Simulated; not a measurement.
**Bi2Te3: levels of theory**

The task, for Bi2Te3: compare levels of theory.

Computed with an electronic-structure code (DFT PBE, spin-orbit coupling, plane waves, PAW, and further levels as typed in the inputs, unless a step's input says otherwise).

**What was measured.**

“Vacancy and Antisite-Induced Ferromagnetism in Liquid-Phase Exfoliated Bi2Te3”, 2024, arxiv:2412.10539 quotes, for a bulk crystal of Bi2Te3: band gap 0.17 eV.

The results are compared with them further down.

### Step 1. Starting point

It takes space group R-3m (No. 166, trigonal). Conventional cell: a = 4.386 Å, b = 4.386 Å, c = 30.497 Å, α = 90.00°, β = 90.00°, γ = 120.00°. Bi (site symmetry 3m) has 6 Te at 3.07 to 3.25 Å as nearest neighbours. Te (site symmetry -3m) has 6 Bi at 3.25 Å as nearest neighbours. Te (site symmetry 3m) is surrounded by 3 Bi at 3.07 Å.

As a file:

```
Bi Te
1.0
     2.19300    1.26613   10.16567
    -2.19300    1.26613   10.16567
     0.00000   -2.53226   10.16567
Bi Te
2 3
Direct
  0.40000 0.40000 0.40000
  0.60000 0.60000 0.60000
  0.00000 0.00000 0.00000
  0.20950 0.20950 0.20950
  0.79050 0.79050 0.79050
```

The structure rests on an entry of the Crystallography Open Database; cell or positions may have been set otherwise for this series.

### Step 2. Single point: Bi2Te3

input.yaml

```yaml
crystal:
  lattice:
    - [2.193, 1.2661291403, 10.1656666667]
    - [-2.193, 1.2661291403, 10.1656666667]
    - [0.0, -2.5322582807, 10.1656666667]
  atoms:
    - { symbol: Bi, position: [0.4, 0.4, 0.4] }
    - { symbol: Bi, position: [0.6, 0.6, 0.6] }
    - { symbol: Te, position: [1.0, 0.0, 0.0] }
    - { symbol: Te, position: [0.2095, 0.2095, 0.2095] }
    - { symbol: Te, position: [0.7905, 0.7905, 0.7905] }
scf:
  occupations: { method: fixed }
output:
  forces: false
  stress: false
  eigenvalues: true
  eigenstates:
    kpoints: [[0, 0, 0], [0.5, 0.5, 0.5], [0.5, 0.5, 0], [0.5, 0, 0]]
    e_range: [-2, 2]
  write_density: true
  write_potential: true
  elf: true
  volumetric_format: npy
kpoints:
  mp_grid: { grid: [16, 16, 16] }
  band_path:
    path:
      - [[0.0, 0.0, 0.0], [0.5, 0.5, 0.5], [0.82299161, 0.17700839, 0.5]]
      - [[0.5, -0.17700839, 0.17700839], [0.5, 0.0, 0.0], [0.0, 0.0, 0.0], [0.3385042, -0.3385042, 0.0]]
      - [[0.6614958, 0.0, 0.3385042], [0.5, 0.0, 0.5], [0.0, 0.0, 0.0]]
    npoints: 30
magnetization:
  noncollinear: true
  spin_orbit: true
```

Command:

```sh
$ dft run input.yaml --threads 8 --pin off --max-ram 22528MiB --backend cpu --events-out ev --progress --plain --runs-dir out
```

The log of the run:

```text
Warning: RAYON_NUM_THREADS=8 ignored (pool sized by the plan → 8); use --threads N
basis.fft_grid_basis auto: the FFT boxes are laid along the combinations [[1, -1, 0], [0, 1, 0], [0, -1, 1]] of the cell's own vectors, 4.386, 10.476 and 4.386 Å long. The dense box has 30×72×30 points. Along the cell's own vectors, as sized, it would have 72×72×72, 5.76 times as many. Of the 12 symmetry operations that the crystal satisfies within crystal.symmetry.tolerance (time reversal apart; of a slab, those that keep its plane) the dense box along the cell's own vectors carries 12, and the one as laid loses 8 of those. basis.fft_grid_basis: typed keeps the cell's own vectors: state it where this run's energies or levels are differenced outside the engine with another run's, or held beside a run that keeps those vectors. Those combinations have planes normal to reciprocal vector 3, as the cell's own vectors have. Each planar average written beside output.write_density, output.write_potential has a row for each plane of the box: 30. The volumetric files lie along those combinations, not along the cell's own vectors: a cube or XSF file states them, and fields.json those of NumPy files.
Engine: dft, aarch64-unknown-linux-gnu
Pseudopotentials: kind: paw_fr
Pseudopotential: Bi, paw_fr, valence charge 15, recommended cutoff 420 eV (normal), Bi.paw#standard-fr
Pseudopotential: Te, paw_fr, valence charge 16, recommended cutoff 420 eV (normal), Te.paw#standard-fr
Functional definition: PBE
  parameter kappa = 0.804
  parameter beta = 0.06672455060314922
  exchange = pbe_x(kappa = kappa, mu = beta*pi^2/3)
  correlation = pbe_c(beta = beta)
non-collinear run that drives no moment, with spin-orbit: no starting moment large enough to seed its density (crystal.atoms[].spin), no starting occupations that ask for one, no magnetisation constraint and no magnetic field, so the semilocal B_xc is pinned to zero
Crystal: 5 atoms, lattice volume = 169.357 Å³
Basis set: ecut = 420 eV, 3345 PW (Γ), FFT grids on a1−a2, a2, −a2+a3
Bands: 94, of which v1, the nominal top of the filled ones, is band 78 counted from 1 (77 counted from 0)
Symmetry: 12 space group operations + 12 with time reversal
Magnetic group: BNS 166.98 (UNI 1328), of the structure as read, at distance tolerance 5.5e-5 Å
k-points: 417 of 4096
Projection manifold: j_resolved (fully-relativistic pseudo-atomic orbitals)
Non-local potential: Bi, projectors of the file, l = 0: 2, l = 1: 4, l = 2: 4, l = 3: 4
Non-local potential: Te, projectors of the file, l = 0: 2, l = 1: 4, l = 2: 4, l = 3: 4
PAW form: soft (Blöchl's): semilocal exchange-correlation on the pseudo side does not see the compensation charge
PAW one-centre angular grid: Bi, 590 points (default); XC on 96 Gauss nodes
PAW one-centre angular grid: Te, 590 points (default); XC on 64 Gauss nodes
Initial density: superposition of atomic densities (chi_scale 0.1, normalization cell, long waves kept (reshape's long-wave potential 0.06 eV rms))
Initial wavefunctions: pseudopotential atomic-orbital guess
Functional: x = pbe(κ = 0.804, μ = 0.2195149727645171), c = pbe(β = 0.06672455060314922)
SCF iter   1: F=—  HF=-45825.759131 eV  |F-HF|=—  |Δ(HF+E_count)|=         —  Δρ=1.35e-2  dr2=5.20e-1  dr2_m=0.00e0 (ungated)  ethr=3.10e-3  |M|=0.00e0 ∫|m|=0.00e0 μB  |m|>n=0.0e0 m-floor=0.0e0 τ_xc=0.0e0  β_m=0.30  ⟨swp⟩=5.1  Hψ=73486  notcnv=0  defer=4758
preconditioner: auto → Resta (q_TF=auto, 2.398 Å⁻¹)  ε∞=4.1  [insulator: Δε(μ)=0.185 eV  Ē_g=8.610 eV  n_scr=42 (ndim 8)  ℏωp=15.1 eV  f_vac=0.006  ε∞_Penn≈4.1]
spin=Noncollinear: Resta preconditioning applied to the charge; magnetization (m_x, m_y, m_z) channels mix plain (no charge-response kernel on spin).
SCF iter   2: F=—  HF=-45825.709502 eV  |F-HF|=—  |Δ(HF+E_count)|=   4.96e-2  Δρ=9.75e-3  dr2=2.04e-1  dr2_m=0.00e0 (ungated)  ethr=6.67e-4  |M|=0.00e0 ∫|m|=0.00e0 μB  |m|>n=0.0e0 m-floor=0.0e0 τ_xc=0.0e0  β_m=0.57  ⟨swp⟩=2.0  Hψ=23727  notcnv=0  defer=5002
SCF iter   3: F=—  HF=-45825.695381 eV  |F-HF|=—  |Δ(HF+E_count)|=   1.41e-2  Δρ=3.09e-3  dr2=3.77e-2  dr2_m=0.00e0 (ungated)  ethr=2.62e-4  |M|=0.00e0 ∫|m|=0.00e0 μB  |m|>n=0.0e0 m-floor=0.0e0 τ_xc=0.0e0  β_m=0.58  ⟨swp⟩=2.2  Hψ=22336  notcnv=0  defer=5004
SCF iter   4: F=—  HF=-45825.695576 eV  |F-HF|=—  |Δ(HF+E_count)|=   1.95e-4  Δρ=1.12e-3  dr2=3.03e-3  dr2_m=0.00e0 (ungated)  ethr=4.83e-5  |M|=0.00e0 ∫|m|=0.00e0 μB  |m|>n=0.0e0 m-floor=0.0e0 τ_xc=0.0e0  β_m=0.70  ⟨swp⟩=3.0  Hψ=21418  notcnv=0  defer=5004
SCF iter   5: F=—  HF=-45825.696556 eV  |F-HF|=—  |Δ(HF+E_count)|=   9.80e-4  Δρ=2.93e-4  dr2=2.05e-4  dr2_m=0.00e0 (ungated)  ethr=3.88e-6  |M|=0.00e0 ∫|m|=0.00e0 μB  |m|>n=0.0e0 m-floor=0.0e0 τ_xc=0.0e0  β_m=0.75  ⟨swp⟩=2.0  Hψ=22992  notcnv=0  defer=5004
SCF iter   6: F=—  HF=-45825.696715 eV  |F-HF|=—  |Δ(HF+E_count)|=   1.59e-4  Δρ=1.02e-4  dr2=2.63e-5  dr2_m=0.00e0 (ungated)  ethr=2.63e-7  |M|=0.00e0 ∫|m|=0.00e0 μB  |m|>n=0.0e0 m-floor=0.0e0 τ_xc=0.0e0  β_m=0.87  ⟨swp⟩=2.2  Hψ=26108  notcnv=0  defer=5004
SCF iter   7: F=—  HF=-45825.696758 eV  |F-HF|=—  |Δ(HF+E_count)|=   4.26e-5  Δρ=2.52e-5  dr2=1.55e-6  dr2_m=0.00e0 (ungated)  ethr=3.37e-8  |M|=0.00e0 ∫|m|=0.00e0 μB  |m|>n=0.0e0 m-floor=0.0e0 τ_xc=0.0e0  β_m=0.94  ⟨swp⟩=2.0  Hψ=27315  notcnv=0  defer=4772
SCF iter   8: F=-45825.696760 eV  HF=-45825.696760 eV  |F-HF|=4.75e-8  |Δ(HF+E_count)|=   2.43e-6  Δρ=5.68e-6  dr2=6.47e-8  dr2_m=0.00e0 (ungated)  ethr=1.28e-10  |M|=0.00e0 ∫|m|=0.00e0 μB  |m|>n=0.0e0 m-floor=0.0e0 τ_xc=0.0e0  ⟨swp⟩=13.3  Hψ=117211  notcnv=0
SCF 1 converged in 8 iterations: F = -45825.696760 eV  dr2 = 6.47e-8
NSCF: frozen V_eff on 213 k-points
NSCF: frozen V_eff on 4 k-points
SCF converged after 8 iterations
Magnetization: |M| = 0.0000 μB,  M = (+0.0000, +0.0000, +0.0000) μB
Absolute magnetization: 0.0000 μB (∫|m|)
  site 0: m = (+0.0000, +0.0000, +0.0000) μB, |m| = 0.0000 μB  (R = 1.27 Å)
  site 1: m = (+0.0000, +0.0000, +0.0000) μB, |m| = 0.0000 μB  (R = 1.27 Å)
  site 2: m = (+0.0000, +0.0000, +0.0000) μB, |m| = 0.0000 μB  (R = 1.34 Å)
  site 3: m = (+0.0000, +0.0000, +0.0000) μB, |m| = 0.0000 μB  (R = 1.27 Å)
  site 4: m = (+0.0000, +0.0000, +0.0000) μB, |m| = 0.0000 μB  (R = 1.27 Å)
Free energy (F): -45825.696760 eV
Harris-Foulkes:  -45825.696760 eV  (|F-HF|=4.75e-8)
Internal energy: -45825.696760 eV  (E = F + TS)
E sigma→0 (E₀):  -45825.696760 eV
Fermi energy:    9.155812 eV
--- Per-component energies (eV) ---
  E_band       = -986.291762
  E_kinetic    = 1148.644201
  E_local      = -6871.899879  (includes V_loc(G=0)·N_el)
  E_nonlocal   = 194.328763
  E_hartree    = 3429.814854
  E_xc         = -678.013329
  E_vxc        = -603.199433  (∫ρ·V_xc dr)
  E_paw        = -35406.546355  (= ΣΔE_a)
  E_vpaw       = -1713.790431  (= ΣTr[D̂ρ^β])
  E_aug_tail   = -0.001344  (compensation charges beyond the density's cutoff)
  E_ewald      = -7642.023672
  E_smearing   = -0.000000  (= −TS)
  E_closure    = 0.000000  (closes the sum)
  Σ components = -45825.696760   (vs F -45825.696760, Δ=0.00e0)
--- Band table (eV; the first three rows and the last of 417) ---
  k-point 0: bands = ["-28.3291", "-28.3291", "-28.3265", "-28.3265", "-28.3191", "-28.3191", "-28.3178", "-28.3178", "-28.0967", "-28.0967", "-28.0679", "-28.0679", "-26.8647", "-26.8647", "-26.8628", "-26.8628", "-26.8626", "-26.8626", "-26.8575", "-26.8575", "-26.8515", "-26.8515", "-26.8512", "-26.8512", "-26.6342", "-26.6342", "-26.6228", "-26.6228", "-26.5967", "-26.5967", "-15.3383", "-15.3383", "-15.3378", "-15.3378", "-15.3330", "-15.3330", "-15.3325", "-15.3325", "-12.3598", "-12.3598", "-12.3582", "-12.3582", "-12.3495", "-12.3495", "-12.3492", "-12.3492", "-12.3463", "-12.3463", "-12.3445", "-12.3445", "-3.9495", "-3.9495", "-3.2085", "-3.2085", "-2.1239", "-2.1239", "0.4392", "0.4392", "0.9390", "0.9390", "6.4696", "6.4696", "6.5298", "6.5298", "7.4185", "7.4185", "7.6788", "7.6788", "7.9354", "7.9354", "8.0116", "8.0116", "8.0492", "8.0492", "8.6849", "8.6849", "8.6923", "8.6923", "9.4040", "9.4040", "10.0918", "10.0918", "10.2163", "10.2163", "10.5473", "10.5473", "11.8059", "11.8059", "12.0431", "12.0431", "14.1825", "14.1825", "14.6702", "14.6702"]
  k-point 1: bands = ["-28.3291", "-28.3291", "-28.3265", "-28.3265", "-28.3191", "-28.3191", "-28.3178", "-28.3178", "-28.0967", "-28.0967", "-28.0679", "-28.0679", "-26.8646", "-26.8646", "-26.8630", "-26.8630", "-26.8624", "-26.8624", "-26.8575", "-26.8575", "-26.8515", "-26.8515", "-26.8512", "-26.8512", "-26.6342", "-26.6342", "-26.6228", "-26.6228", "-26.5967", "-26.5967", "-15.3381", "-15.3381", "-15.3377", "-15.3377", "-15.3330", "-15.3330", "-15.3325", "-15.3325", "-12.3596", "-12.3596", "-12.3580", "-12.3580", "-12.3497", "-12.3497", "-12.3494", "-12.3494", "-12.3461", "-12.3461", "-12.3444", "-12.3444", "-3.9152", "-3.9152", "-3.1793", "-3.1793", "-2.0991", "-2.0991", "0.4116", "0.4116", "0.9099", "0.9099", "6.2992", "6.2992", "6.4023", "6.4023", "7.3212", "7.3212", "7.5701", "7.5701", "7.7667", "7.7667", "8.0593", "8.0593", "8.2114", "8.2114", "8.2707", "8.2707", "8.8402", "8.8402", "9.5283", "9.5283", "10.0130", "10.0130", "10.5198", "10.5198", "10.8595", "10.8595", "11.7941", "11.7941", "11.9348", "11.9348", "14.1397", "14.1397", "14.4221", "14.4221"]
  k-point 2: bands = ["-28.3290", "-28.3290", "-28.3266", "-28.3266", "-28.3190", "-28.3190", "-28.3178", "-28.3178", "-28.0967", "-28.0967", "-28.0679", "-28.0679", "-26.8646", "-26.8646", "-26.8633", "-26.8633", "-26.8620", "-26.8620", "-26.8576", "-26.8576", "-26.8514", "-26.8514", "-26.8511", "-26.8511", "-26.6342", "-26.6342", "-26.6228", "-26.6228", "-26.5966", "-26.5966", "-15.3379", "-15.3379", "-15.3375", "-15.3375", "-15.3331", "-15.3331", "-15.3325", "-15.3325", "-12.3592", "-12.3592", "-12.3576", "-12.3576", "-12.3502", "-12.3502", "-12.3500", "-12.3500", "-12.3455", "-12.3455", "-12.3439", "-12.3439", "-3.8126", "-3.8126", "-3.0930", "-3.0930", "-2.0262", "-2.0262", "0.3214", "0.3214", "0.8228", "0.8228", "5.9846", "5.9846", "6.0819", "6.0819", "6.8869", "6.8869", "7.2841", "7.2841", "7.4757", "7.4757", "7.8511", "7.8511", "8.3303", "8.3303", "8.5225", "8.5225", "8.6282", "8.6282", "9.8254", "9.8254", "9.9903", "9.9903", "11.0075", "11.0075", "11.3365", "11.3365", "11.7123", "11.7123", "11.9887", "11.9887", "13.7847", "13.7847", "14.2840", "14.2840"]
  k-point 416: bands = ["-28.3291", "-28.3291", "-28.3265", "-28.3265", "-28.3191", "-28.3191", "-28.3178", "-28.3178", "-28.0967", "-28.0967", "-28.0679", "-28.0679", "-26.8647", "-26.8647", "-26.8628", "-26.8628", "-26.8627", "-26.8627", "-26.8575", "-26.8575", "-26.8515", "-26.8515", "-26.8512", "-26.8512", "-26.6342", "-26.6342", "-26.6228", "-26.6228", "-26.5967", "-26.5967", "-15.3383", "-15.3383", "-15.3378", "-15.3378", "-15.3330", "-15.3330", "-15.3325", "-15.3325", "-12.3598", "-12.3598", "-12.3582", "-12.3582", "-12.3495", "-12.3495", "-12.3492", "-12.3492", "-12.3462", "-12.3462", "-12.3446", "-12.3446", "-3.7847", "-3.7847", "-3.5578", "-3.5578", "-1.6274", "-1.6274", "-0.4023", "-0.4023", "1.5602", "1.5602", "6.0171", "6.0171", "7.0413", "7.0413", "7.2256", "7.2256", "7.4969", "7.4969", "7.8478", "7.8478", "8.1513", "8.1513", "8.3013", "8.3013", "8.4042", "8.4042", "8.9600", "8.9600", "9.3730", "9.3730", "9.7312", "9.7312", "10.6416", "10.6416", "10.9947", "10.9947", "11.5263", "11.5263", "11.5545", "11.5545", "13.9930", "13.9930", "14.8715", "14.8715"]
```

Run time: 5.6 min. Hardware: 8 threads of Arm Neoverse V2, shared host; peak memory 7.9 GiB.


```tsv
point	band 75	band 76	band 77	band 78	band 79	band 80	band 81	band 82
Γ	-0.38	-0.38	-0.38	-0.38	0.34	0.34	1.02	1.02
T	-0.66	-0.66	-0.11	-0.11	0.30	0.30	0.66	0.66
H2	-0.79	-0.79	-0.57	-0.57	0.94	0.94	1.89	1.89
H0	-0.79	-0.79	-0.57	-0.57	0.94	0.94	1.89	1.89
L	-0.78	-0.78	-0.15	-0.15	0.44	0.44	1.59	1.59
Γ	-0.38	-0.38	-0.38	-0.38	0.34	0.34	1.02	1.02
S0	-1.17	-1.17	-0.46	-0.46	0.94	0.94	2.15	2.15
S2	-1.17	-1.17	-0.46	-0.46	0.94	0.94	2.15	2.15
F	-1.27	-1.27	-0.63	-0.63	0.92	0.92	1.67	1.67
Γ	-0.38	-0.38	-0.38	-0.38	0.34	0.34	1.02	1.02
```

Highest filled and lowest empty level along the path:

```
distance (1/Å)  highest filled (eV)  lowest empty (eV)
          0.00                -0.38               0.34
          0.04                -0.36               0.32
          0.08                -0.31               0.30
          0.12                -0.25               0.26
          0.16                -0.18               0.24
          0.21                -0.13               0.24
          0.25                -0.11               0.27
          0.29                -0.11               0.30
          0.37                -0.02               0.29
          0.49                -0.27               0.57
          0.62                -0.72               1.13
          0.74                -0.90               1.44
          0.86                -0.74               1.37
          0.99                -0.47               1.02
          1.11                -0.36               0.76
          1.23                -0.57               0.94
          1.29                -0.74               1.14
          1.35                -1.01               1.45
          1.42                -1.28               1.77
          1.49                -1.32               2.00
          1.56                -1.07               1.62
          1.62                -0.70               1.12
          1.69                -0.32               0.64
          1.77                -0.16               0.44
          1.88                -0.18               0.52
          1.99                -0.22               0.66
          2.10                -0.27               0.77
          2.21                -0.29               0.71
          2.33                -0.34               0.71
          2.44                -0.32               0.59
          2.55                -0.27               0.34
          2.67                -0.17               0.40
          2.80                -0.20               0.60
          2.93                -0.11               0.62
          3.06                -0.24               0.86
          3.19                -0.26               1.05
          3.32                -0.30               1.12
          3.45                -0.39               1.07
          3.54                -0.46               0.94
          3.61                -0.49               0.83
          3.67                -0.46               0.69
          3.73                -0.31               0.58
          3.79                -0.27               0.61
          3.85                -0.40               0.76
          3.92                -0.55               0.87
          3.98                -0.63               0.91
          4.06                -0.71               1.00
          4.18                -1.03               1.29
          4.29                -1.04               1.37
          4.41                -0.92               1.31
          4.52                -0.61               1.07
          4.63                -0.26               0.70
          4.75                -0.19               0.43
          4.86                -0.38               0.34
```

The maps below are laid out on this run's own conventional cell (a, b, c = 4.386, 4.386, 30.497 Å).

Density in a lattice plane of the grid's cell (edges 4.39 and 30.50 Å, at 0.000 of the third edge), which holds Bi and Te.

Ten even steps from ' ' (0.01 e/Å³) to '@' (17.55 e/Å³):
```
            
            
            
##          
            
            
            
==..      ..
            
            
            
==..      ..
            
            
            
##          
            
            
            
@@..      ..
```
Columns run along the first of these edges and rows up along the second, over one cell in 6 and 20 even steps from the bottom left corner. Atoms in the plane (fractional): Bi at (0.00, 0.40), Bi at (1.00, 0.60), Te at (0.00, 0.00), Te at (0.00, 0.21), Te at (1.00, 0.79).

ELF in the same plane.

Values, 12 rows by 6 columns:
```
0.02 0.07 0.29 0.39 0.29 0.07
0.67 0.51 0.13 0.20 0.12 0.51
0.53 0.54 0.30 0.32 0.30 0.54
0.05 0.15 0.60 0.66 0.60 0.15
0.20 0.43 0.30 0.28 0.30 0.43
0.01 0.03 0.11 0.17 0.11 0.03
0.20 0.43 0.30 0.28 0.30 0.43
0.05 0.15 0.60 0.66 0.60 0.15
0.53 0.54 0.30 0.32 0.30 0.54
0.67 0.51 0.12 0.20 0.13 0.51
0.02 0.07 0.29 0.39 0.29 0.07
0.36 0.38 0.59 0.07 0.59 0.38
```
Columns run along the first of these edges and rows up along the second, over one cell in 6 and 12 even steps from the bottom left corner. Atoms in the plane (fractional): Bi at (0.00, 0.40), Bi at (1.00, 0.60), Te at (0.00, 0.00), Te at (0.00, 0.21), Te at (1.00, 0.79).

Both are smooth fields of the valence electrons: close to the nuclei they are not physical.

Maxima of ELF outside the ion cores: 0.68 beside Te, off the lines to its neighbours, 1.3 Å from Te; 0.66 on the Te–Bi line, 1.3 Å from Te.

(Part 1 of 4 ends here.)
